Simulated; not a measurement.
# CH7BFNSi: reading failed and doubtful runs

3 inputs were typed for CH7BFNSi. Each is run as it stands; the log then has to tell whether the result can be used.

The runs use an electronic-structure code, Gaussian basis; the settings change from run to run.

### 1 The molecule

The structure was relaxed beforehand with PBE0-D4 in a triple-zeta def2 set.

SMILES `BC[SiH](N)F`, 12 atoms, charge 0, spin multiplicity 1.

Atoms are counted from 1 here; the program's logs count them from 0.

Bond lengths: B1–C2 1.537 Å, B1–H6 1.198 Å, B1–H7 1.196 Å, C2–Si3 1.871 Å, C2–H8 1.095 Å, C2–H9 1.096 Å, Si3–N4 1.698 Å, Si3–F5 1.607 Å, Si3–H10 1.479 Å, N4–H11 1.007 Å, N4–H12 1.007 Å. Angles: C2–B1–H6 120.2°, C2–B1–H7 121.1°, H6–B1–H7 118.6°, B1–C2–Si3 109.9°, B1–C2–H8 114.1°, B1–C2–H9 113.8°, Si3–C2–H8 105.4°, Si3–C2–H9 102.7°, H8–C2–H9 110.0°, C2–Si3–N4 109.3°, C2–Si3–F5 107.0°, C2–Si3–H10 113.8°, N4–Si3–F5 113.4°, N4–Si3–H10 107.6°, F5–Si3–H10 105.7°, Si3–N4–H11 121.0°, Si3–N4–H12 122.1°, H11–N4–H12 111.6°.

### 2 Attempt 1

in.yaml

```yaml
crystal:
  periodic: [false, false, false]
  atoms:
    - {symbol: B, position_ang: [-0.911525, 3.318260, 1.923563]}
    - {symbol: C, position_ang: [-1.285536, 0.505464, 1.302793]}
    - {symbol: Si, position_ang: [1.260642, -0.590269, -0.891730]}
    - {symbol: N, position_ang: [0.611660, -3.579359, -1.860256]}
    - {symbol: F, position_ang: [1.395447, 1.415262, -3.168760]}
    - {symbol: H, position_ang: [0.548991, 3.945956, 3.536608]}
    - {symbol: H, position_ang: [-1.994373, 4.925303, 0.759910]}
    - {symbol: H, position_ang: [-3.065749, 0.082025, 0.334784]}
    - {symbol: H, position_ang: [-1.050234, -0.747284, 2.934842]}
    - {symbol: H, position_ang: [3.809678, -0.605945, 0.255939]}
    - {symbol: H, position_ang: [1.957524, -4.664670, -2.654091]}
    - {symbol: H, position_ang: [-1.131019, -4.108870, -2.409351]}
basis:
  gaussian: {orbitals: cc-pVDZ}
hamiltonian: {xc: {name: B3LYP5}}
scf: {lower_state_search: off}
output: {forces: true}
```

The run is started by

```
$ dft run in.yaml --threads 4 --pin off --events-out ev --progress --plain --max-ram 10444MiB
```

The program printed, shortened:

```text
Functional definition: B3LYP5
  name "B3LYP5"
  cite "Stephens, Devlin, Chabalowski & Frisch, J. Phys. Chem. 98, 11623 (1994) doi:10.1021/j100096a001"
  cite "Becke, Phys. Rev. A 38, 3098 (1988) doi:10.1103/PhysRevA.38.3098"
  cite "Lee, Yang & Parr, Phys. Rev. B 37, 785 (1988) doi:10.1103/PhysRevB.37.785"
  cite "Vosko, Wilk & Nusair, Can. J. Phys. 58, 1200 (1980) doi:10.1139/p80-159"
[...]
1020 factors; integrals over basis functions are off by at most 1.5e-3 eV
[...]
mean field -13869.74126784 eV, -509.7035903447 hartree, gradient 2.6e-6 eV, S^2 0.000000; 0 other end points of the search recorded, 0 dependent functions left out
[...]
reference -13869.74175510 eV, -509.7036082513 hartree; 24, 24 occupied and 85, 85 virtual orbitals, 1020 factors
Total energy: -13869.74175510 eV, -509.7036082513 hartree
Atom 0 at    -0.911525     3.318260     1.923563 Å, force     0.181199     1.225589     0.246338 eV/Å
Atom 1 at    -1.285536     0.505464     1.302793 Å, force    -1.369307    -1.369229     0.632148 eV/Å
Atom 2 at     1.260642    -0.590269    -0.891730 Å, force     1.033851     0.830425    -1.013630 eV/Å
Atom 3 at     0.611660    -3.579359    -1.860256 Å, force    -0.474166    -2.213154    -1.346296 eV/Å
Atom 4 at     1.395447     1.415262    -3.168760 Å, force    -0.085193    -1.451814     1.688551 eV/Å
Atom 5 at     0.548991     3.945956     3.536608 Å, force    -1.471660    -0.713688    -1.650358 eV/Å
Atom 6 at    -1.994373     4.925303     0.759910 Å, force     1.093369    -1.711520     1.158029 eV/Å
Atom 7 at    -3.065749     0.082025     0.334784 Å, force     2.540017     0.552174     1.551316 eV/Å
Atom 8 at    -1.050234    -0.747284     2.934842 Å, force    -0.505613     1.789090    -2.357692 eV/Å
Atom 9 at     3.809678    -0.605945     0.255939 Å, force    -1.635095    -0.006787    -0.752536 eV/Å
Atom 10 at     1.957524    -4.664670    -2.654091 Å, force    -2.835022     2.103658     1.173464 eV/Å
Atom 11 at    -1.131019    -4.108870    -2.409351 Å, force     3.527617     0.965255     0.670666 eV/Å
Dipole moment:    -0.454976    -0.466530     0.914140 e Å
Checks for a lower state left out: stability, starts, cluster_reference, orbital_swaps, neighbouring_geometries, increment
```

Wall time 0.75 s (4 threads of Intel Xeon 6975P-C, shared host).

What is wrong: It ended without an error, which proves nothing about the input. The coordinates are in bohr but typed as ångström. The shortest distance is 1.90 Å (N4–H12), against 1.01 Å in the relaxed molecule. Its energy is no property of the relaxed molecule. Fix: take the coordinates from the file in ångström.

### 3 Attempt 2

in.yaml

```yaml
crystal:
  periodic: [false, false, false]
  atoms:
    - {symbol: B, position_ang: [-0.482358, 1.755947, 1.017905]}
    - {symbol: C, position_ang: [-0.680276, 0.267480, 0.689408]}
    - {symbol: Si, position_ang: [0.667103, -0.312357, -0.471883]}
    - {symbol: N, position_ang: [0.323677, -1.894114, -0.984405]}
    - {symbol: F, position_ang: [0.738439, 0.748924, -1.676835]}
    - {symbol: H, position_ang: [0.290514, 2.088109, 1.871492]}
    - {symbol: H, position_ang: [-1.055376, 2.606357, 0.402127]}
    - {symbol: H, position_ang: [-1.622324, 0.043406, 0.177160]}
    - {symbol: H, position_ang: [-0.555760, -0.395445, 1.553051]}
    - {symbol: H, position_ang: [2.015994, -0.320652, 0.135437]}
    - {symbol: H, position_ang: [1.035877, -2.468436, -1.404484]}
    - {symbol: H, position_ang: [-0.598509, -2.174320, -1.274973]}
basis:
  gaussian: {orbitals: "6-31++G**"}
hamiltonian: {xc: {name: B3LYP-D3}}
output: {forces: true}
```

Same command.

The program printed:

```text
Error: YAML parse error: error: line 18 column 19: hamiltonian.xc: no functional is named "B3LYP-D3"; the names, which are not case-sensitive, are SVWN5, SPW92, PBE, PBE0, PBEsol, revPBE, revPBE0, RPBE, rPW86-PBE, HSE06, wPBEh, LC-wPBE, HISS, HF, BLYP, B3LYP, B3LYP5, BHLYP, CAM-B3LYP, r2SCAN, r2SCANh, r2SCAN0, r2SCAN50, B97, wB97, wB97X, wB97X-V, B97M-V, wB97M-V, B2PLYP, B2GP-PLYP, PBE0-DH, PBE-QIDH
  --> <input>:18:19
   |
16 | basis:
17 |   gaussian: {orbitals: "6-31++G**"}
18 | hamiltonian: {xc: {name: B3LYP-D3}}
   |                   ^ hamiltonian.xc: no functional is named "B3LYP-D3"; the names, which are not case-sensitive, are SVWN5, SPW92, PBE, PBE0, PBEsol, revPBE, revPBE0, RPBE, rPW86-PBE, HSE06, wPBEh, LC-wPBE, HISS, HF, BLYP, B3LYP, B3LYP5, BHLYP, CAM-B3LYP, r2SCAN, r2SCANh, r2SCAN0, r2SCAN50, B97, wB97, wB97X, wB97X-V, B97M-V, wB97M-V, B2PLYP, B2GP-PLYP, PBE0-DH, PBE-QIDH
19 | output: {forces: true}
   |
```

Wall time 0.05 s (4 threads of Intel Xeon 6975P-C, shared host).

What is wrong: The program refused the input. The method's name isn't one that the program takes here. Cure: name a functional that the program knows.

### 4 Attempt 3

in.yaml

```yaml
crystal:
  periodic: [false, false, false]
  atoms:
    - {symbol: B, position_ang: [-0.482358, 1.755947, 1.017905]}
    - {symbol: C, position_ang: [-0.680276, 0.267480, 0.689408]}
    - {symbol: Si, position_ang: [0.667103, -0.312357, -0.471883]}
    - {symbol: N, position_ang: [0.323677, -1.894114, -0.984405]}
    - {symbol: F, position_ang: [0.738439, 0.748924, -1.676835]}
    - {symbol: H, position_ang: [0.290514, 2.088109, 1.871492]}
    - {symbol: H, position_ang: [-1.055376, 2.606357, 0.402127]}
    - {symbol: H, position_ang: [-1.622324, 0.043406, 0.177160]}
    - {symbol: H, position_ang: [2.315994, -0.320652, 0.185437]}
    - {symbol: H, position_ang: [2.015994, -0.320652, 0.135437]}
    - {symbol: H, position_ang: [1.035877, -2.468436, -1.404484]}
    - {symbol: H, position_ang: [-0.598509, -2.174320, -1.274973]}
basis:
  gaussian: {orbitals: aug-cc-pVTZ, nuclear_model: gaussian}
hamiltonian: {xc: {name: LC-wPBE}}
scf: {lower_state_search: full}
output: {forces: true}
```

Same command.

The program printed, shortened:

```text
Functional definition: LC-wPBE
  name "LC-wPBE"
  cite "Vydrov & Scuseria, J. Chem. Phys. 125, 234109 (2006) doi:10.1063/1.2409292"
  cite "Heyd & Scuseria, J. Chem. Phys. 120, 7274 (2004) doi:10.1063/1.1668634"
  cite "Ernzerhof & Perdew, J. Chem. Phys. 109, 3313 (1998) doi:10.1063/1.476928"
  cite "Perdew, Burke & Ernzerhof, Phys. Rev. Lett. 77, 3865 (1996) doi:10.1103/PhysRevLett.77.3865"
  parent pbe
[...]
1625 factors; their error is unknown
867 factors; integrals over basis functions are off by at most 3.1e-5 eV
[...]
mean field -13892.13323520 eV, -510.5264799676 hartree, gradient 8.6e-5 eV, S^2 0.000000; 0 other end points of the search recorded, 1 dependent functions left out
[...]
reference -13892.13323521 eV, -510.5264799680 hartree; 24, 24 occupied and 370, 370 virtual orbitals, 1625 factors
Total energy: -13892.13323521 eV, -510.5264799680 hartree
[...]
Atom 2 at     0.667103    -0.312357    -0.471883 Å, force    -9.792854     1.147342     0.921257 eV/Å
Atom 3 at     0.323677    -1.894114    -0.984405 Å, force     2.283471    -0.287572    -0.531787 eV/Å
Atom 4 at     0.738439     0.748924    -1.676835 Å, force     1.901016    -0.524850    -0.216592 eV/Å
Atom 5 at     0.290514     2.088109     1.871492 Å, force     0.520212     0.180715    -0.211743 eV/Å
Atom 6 at    -1.055376     2.606357     0.402127 Å, force    -0.530812     0.224872     0.391314 eV/Å
Atom 7 at    -1.622324     0.043406     0.177160 Å, force     0.357640    -0.349549    -0.524184 eV/Å
Atom 8 at     2.315994    -0.320652     0.185437 Å, force   109.643603    -0.012832    17.974162 eV/Å
Atom 9 at     2.015994    -0.320652     0.135437 Å, force  -106.942919    -0.033083   -17.009272 eV/Å
Atom 10 at     1.035877    -2.468436    -1.404484 Å, force    -0.183457    -0.222648    -0.218326 eV/Å
Atom 11 at    -0.598509    -2.174320    -1.274973 Å, force    -0.089994     0.309243     0.264279 eV/Å
Dipole moment:     1.043463    -0.965147    -0.687525 e Å
```

It took 6.5 s on 4 threads of Intel Xeon 6975P-C, shared host; peak memory 1.4 GiB.

Diagnosis: It ended without an error, which proves nothing about the input. One atom was put on top of another. The shortest distance is 0.30 Å (H9–H10), against 1.01 Å in the relaxed molecule. Its energy is no property of the relaxed molecule. Fix: restore the atom's position.

### 5 Summary

| attempt | level | ended | cause | time |
| --- | --- | --- | --- | --- |
| 1 | B3LYP5/cc-pVDZ | converged | the coordinates are in bohr but typed as ångström | 0.75 s |
| 2 | B3LYP-D3/6-31++G** | refused | the method's name isn't one that the program takes here | 0.05 s |
| 3 | LC-wPBE/aug-cc-pVTZ | converged | one atom was put on top of another | 6.5 s |

In words: 2 converged, 1 refused. A refusal costs next to no computing time. The dangerous case is the input that converges on a wrong geometry, charge, spin, basis or grid: often only a look at the input shows it.
